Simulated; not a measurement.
# BH3Br (doublet): wave-function methods side by side at distance B1–H4 along a hydrogen transfer = 1.426 Å, cc-pVDZ, part 2 of 2

Gaussian basis; cc-pVDZ, core rule «outside noble gas», up to 15 orbitals frozen. The steps go on from the part before.

## (8) CCSDT(Q) on UHF

The input, in.yaml:

```yaml
crystal:
  periodic: [false, false, false]
  atoms:
    - {symbol: B, position_ang: [-3.017478, 0.000000, 0.000000]}
    - {symbol: H, position_ang: [-3.614211, 1.033571, 0.000000]}
    - {symbol: H, position_ang: [-3.614211, -1.033571, 0.000000]}
    - {symbol: H, position_ang: [-1.591478, 0.000000, 0.000000]}
    - {symbol: Br, position_ang: [0.519522, 0.000000, 0.000000]}
basis:
  gaussian: {orbitals: cc-pVDZ}
magnetization: {spin_polarized: true, initial_magnetization: 1}
correlation: {method: ccsdt_q, electrons: outside_noble_gas}
```

The run is started by

```
$ dft run in.yaml --threads 1 --pin off --events-out ev --progress --plain --max-ram 2393MiB
```

Standard output, cut to the lines that bear on the results:

```text
Functional definition: HF
  name "HF"
  cite "Fock, Z. Phys. 61, 126 (1930) doi:10.1007/BF01340294"
  parent pbe
[...]
1043 factors; integrals over basis functions are off by at most 2.0e-7 eV
[...]
mean field -70715.18065016 eV, -2598.7349564224 hartree, gradient 1.7e-6 eV, S^2 0.767203; 18 other end points of the search recorded, 0 dependent functions left out
determinant -70715.18065016 eV, -2598.7349564224 hartree, with singles and doubles -70721.45272574 eV, -2598.9654509487 hartree
determinant -70714.64486462 eV, -2598.7152666671 hartree, with singles and doubles -70720.89737323 eV, -2598.9450421202 hartree
determinant -70714.63440263 eV, -2598.7148821960 hartree, with singles and doubles -70720.88772912 eV, -2598.9446877057 hartree
determinant -70710.61434856 eV, -2598.5671479339 hartree, with singles and doubles -70716.57329845 eV, -2598.7861353030 hartree
determinant -70710.60664897 eV, -2598.5668649790 hartree, with singles and doubles -70716.56573351 eV, -2598.7858572966 hartree
15 core orbitals not correlated: weight in the atoms' cores, before any rotation towards them, 1.000 or more for the frozen orbitals, at most 0.000 for the correlated occupied ones
reference -70715.18065016 eV, -2598.7349564224 hartree; 7, 6 occupied and 34, 35 virtual orbitals, 1043 factors
second order -5.22869088 eV of doubles, -0.00000000 eV of singles
cycle   1  -6.01230523 eV  change   -7.8e-1 eV  update   6.3e-2
[...]
cycle  17  -6.38125292 eV  change   -1.1e-6 eV  update   1.3e-6
perturbative correction -0.00630330 eV, -0.0002316419 hartree
Total energy: -70721.56820637 eV, -2598.9696947836 hartree
```

It took 30 s on 1 thread of Intel Xeon 6975P-C, shared host; peak memory 0.57 GiB.

From the report: ⟨S²⟩ of the determinant 0.767 (pure doublet: 0.75); correlation -6.3876 eV; T1 0.011; largest double amplitude 0.05.

## (9) CASSCF and MRCISD+Q, 3 electrons in 3 orbitals

in.yaml, as its differences from that of step 8:

```diff
@@ -10,3 +10,3 @@
   gaussian: {orbitals: cc-pVDZ}
-magnetization: {spin_polarized: true, initial_magnetization: 1}
-correlation: {method: ccsdt_q, electrons: outside_noble_gas}
+magnetization: {spin_polarized: false, initial_magnetization: 1}
+correlation: {method: fic_mrcisd_q, electrons: outside_noble_gas, active_space: {window: {electrons: 3, orbitals: 3}}}
```

Same command.

Standard output, cut to the lines that bear on the results:

```text
Functional definition: HF
  name "HF"
  cite "Fock, Z. Phys. 61, 126 (1930) doi:10.1007/BF01340294"
  parent pbe
[...]
574 factors; integrals over basis functions are off by at most 1.5e-3 eV
[...]
mean field -70715.04959802 eV, -2598.7301403449 hartree, gradient 2.3e-6 eV, S^2 0.750000; 12 other end points of the search recorded, 0 dependent functions left out
reference -70715.04959802 eV, -2598.7301403449 hartree; 22, 21 occupied and 34, 35 virtual orbitals, 574 factors
state -70715.55623191 eV, -2598.7487587971 hartree
contracted CI cycle   1: correlation 0.00000000 eV, 0.0000000000 hartree, residual 1.88e1 eV
contracted CI cycle   2: correlation -5.36645091 eV, -0.1972134335 hartree, residual 2.49e0 eV
contracted CI cycle   3: correlation -5.47191146 eV, -0.2010890372 hartree, residual 5.08e-1 eV
contracted CI cycle   4: correlation -5.47615022 eV, -0.2012448088 hartree, residual 1.22e-1 eV
contracted CI cycle   5: correlation -5.47641775 eV, -0.2012546402 hartree, residual 3.56e-2 eV
contracted CI cycle   6: correlation -5.47644159 eV, -0.2012555163 hartree, residual 1.18e-2 eV
contracted CI cycle   7: correlation -5.47644441 eV, -0.2012556200 hartree, residual 4.00e-3 eV
contracted CI cycle   8: correlation -5.47644473 eV, -0.2012556316 hartree, residual 1.31e-3 eV
state -70715.55623191 eV, -2598.7487587971 hartree; corrected -70721.54085661 eV, -2598.9686896985 hartree
Total energy: -70721.54085661 eV, -2598.9686896985 hartree
```

Wall time 3 s (1 thread of Intel Xeon 6975P-C, shared host).

From the report: 9 determinants; active occupations 1.97, 1.00, 0.03.

## (10) CASSCF and NEVPT2, 3 electrons in 3 orbitals

in.yaml, as its differences from that of step 9:

```diff
@@ -11,2 +11,2 @@
 magnetization: {spin_polarized: false, initial_magnetization: 1}
-correlation: {method: fic_mrcisd_q, electrons: outside_noble_gas, active_space: {window: {electrons: 3, orbitals: 3}}}
+correlation: {method: sc_nevpt2, electrons: outside_noble_gas, active_space: {window: {electrons: 3, orbitals: 3}}}
```

The command is unchanged.

Standard output, cut to the lines that bear on the results:

```text
Functional definition: HF
  name "HF"
  cite "Fock, Z. Phys. 61, 126 (1930) doi:10.1007/BF01340294"
  parent pbe
[...]
574 factors; integrals over basis functions are off by at most 1.5e-3 eV
[...]
mean field -70715.04959802 eV, -2598.7301403449 hartree, gradient 2.3e-6 eV, S^2 0.750000; 12 other end points of the search recorded, 0 dependent functions left out
reference -70715.04959802 eV, -2598.7301403449 hartree; 22, 21 occupied and 34, 35 virtual orbitals, 574 factors
state -70715.55623191 eV, -2598.7487587971 hartree
state -70715.55623191 eV, -2598.7487587971 hartree; corrected -70720.46615164 eV, -2598.9291950190 hartree
Total energy: -70720.46615164 eV, -2598.9291950190 hartree
```

Wall time 3 s (1 thread of Intel Xeon 6975P-C, shared host).

From the report: 9 determinants; active occupations 1.97, 1.00, 0.03.

## (11) CASSCF and NEVPT2, 13 electrons in 11 orbitals

in.yaml, as its differences from that of step 10:

```diff
@@ -11,2 +11,2 @@
 magnetization: {spin_polarized: false, initial_magnetization: 1}
-correlation: {method: sc_nevpt2, electrons: outside_noble_gas, active_space: {window: {electrons: 3, orbitals: 3}}}
+correlation: {method: sc_nevpt2, electrons: outside_noble_gas, active_space: {window: {electrons: 13, orbitals: 11}, shells: [{species: B, l: s, shell: 2}, {species: B, l: p, shell: 2}, {species: Br, l: s, shell: 4}, {species: Br, l: p, shell: 4}, {species: H, l: s, shell: 1}]}}
```

Launched as before.

Standard output, cut to the lines that bear on the results:

```text
Functional definition: HF
  name "HF"
  cite "Fock, Z. Phys. 61, 126 (1930) doi:10.1007/BF01340294"
  parent pbe
[...]
1043 factors; integrals over basis functions are off by at most 2.0e-7 eV
[...]
mean field -70715.04962703 eV, -2598.7301414111 hartree, gradient 1.6e-6 eV, S^2 0.750000; 12 other end points of the search recorded, 0 dependent functions left out
reference -70715.04962703 eV, -2598.7301414111 hartree; 22, 21 occupied and 34, 35 virtual orbitals, 1043 factors
state -70716.56498712 eV, -2598.7858298674 hartree
state -70716.56498712 eV, -2598.7858298674 hartree; corrected -70720.28975977 eV, -2598.9227127373 hartree
Total energy: -70720.28975977 eV, -2598.9227127373 hartree
Checks for a lower state left out: starts, orbital_swaps
```

Wall time 11 s (1 thread of Intel Xeon 6975P-C, shared host).

From the report: 38,280 determinants; active occupations 2.00, 2.00, 2.00, 1.98, 1.98, 1.97, 1.00, 0.03, 0.02, 0.02, 0.01.

## (12) Natural occupations

Natural occupations of the CASSCF valence state about the gap (report; correlated orbitals 3 to 11): 1.999, 1.979, 1.978, 1.967, 1.001, 0.033, 0.017, 0.017, 0.008. The count of effectively unpaired electrons, Σ n²(2 − n)², is 1.01; a single determinant of this spin has 1.

## (13) All levels against the top one

The yardstick is UCCSDT(Q), where the cluster series has nearly closed. Rows without a time come out of other runs: HF, MP2 and CCSD of CCSD(T), CCSDT of CCSDT(Q), CASSCF and MRCISD of the multireference runs.

Differences are taken before rounding.

```csv
method,energy from the lowest RHF (meV),from UCCSDT(Q) (meV),time
RHF,0.0,+6518.6,
UHF,-131.0,+6387.6,
RMP2,-5372.4,+1146.2,
UMP2,-5359.7,+1158.9,
CISD,-5896.4,+622.2,3.5 s
RCCSD,-6399.1,+119.5,
UCCSD,-6403.2,+115.4,
RCCSD(T),-6491.9,+26.7,4.6 s
UCCSD(T),-6493.5,+25.1,6.5 s
BCCD(T),-6491.8,+26.8,5.5 s
RCCSDT,-6510.5,+8.1,
UCCSDT,-6512.3,+6.3,
RCCSDT(Q),-6516.9,+1.7,32 s
UCCSDT(Q),-6518.6,0,30 s
CASSCF pair,-506.6,+6012.0,
NEVPT2 pair,-5416.6,+1102.1,3 s
MRCISD pair,-5983.1,+535.5,
MRCISD+Q pair,-6491.3,+27.3,3 s
CASSCF valence,-1515.4,+5003.2,
NEVPT2 valence,-5240.2,+1278.4,11 s
```

Among the levels timed on like hardware and quicker than the yardstick, those that no quicker one beats, quickest first: MRCISD+Q pair (3 s, +27.3 meV); RCCSD(T) (4.6 s, +26.7 meV); UCCSD(T) (6.5 s, +25.1 meV).

## (14) What came out

This closing draws on all 2 parts.

```
                         quantity                                                                  value
   UCCSDT(Q) below the RHF energy                                                             -6.5186 eV
              RMP2 from UCCSDT(Q)                                                            +1146.2 meV
              UMP2 from UCCSDT(Q)                                                            +1158.9 meV
             RCCSD from UCCSDT(Q)                                                             +119.5 meV
          RCCSD(T) from UCCSDT(Q)                                                              +26.7 meV
          UCCSD(T) from UCCSDT(Q)                                                              +25.1 meV
         RCCSDT(Q) from UCCSDT(Q)                                                               +1.7 meV
       NEVPT2 pair from UCCSDT(Q)                                                            +1102.1 meV
     MRCISD+Q pair from UCCSDT(Q)                                                              +27.3 meV
    NEVPT2 valence from UCCSDT(Q)                                                            +1278.4 meV
levels within 1 kcal/mol (43 meV)  RCCSD(T), UCCSD(T), BCCD(T), RCCSDT, UCCSDT, RCCSDT(Q), MRCISD+Q pair
                    T1 diagnostic                                                                  0.017
   effectively unpaired electrons                                                                   1.01
```

RCCSD(T) misses by +26.7 meV, 0.4 % of the correlation energy. One determinant dominates. Of the multireference levels listed MRCISD+Q pair comes nearest in total energy (+27.3 meV), which doesn't show that its space is the better one. These misses are within one basis, not against nature; the frozen cores of restricted and unrestricted runs differ, which can shift their rows.

UCCSD(T) reaches 25.1 meV from the reference in 6.5 s, where UCCSDT(Q) took 30 s; the quickest level in the cost chart, MRCISD+Q pair, takes 3 s and misses by 27.3 meV.
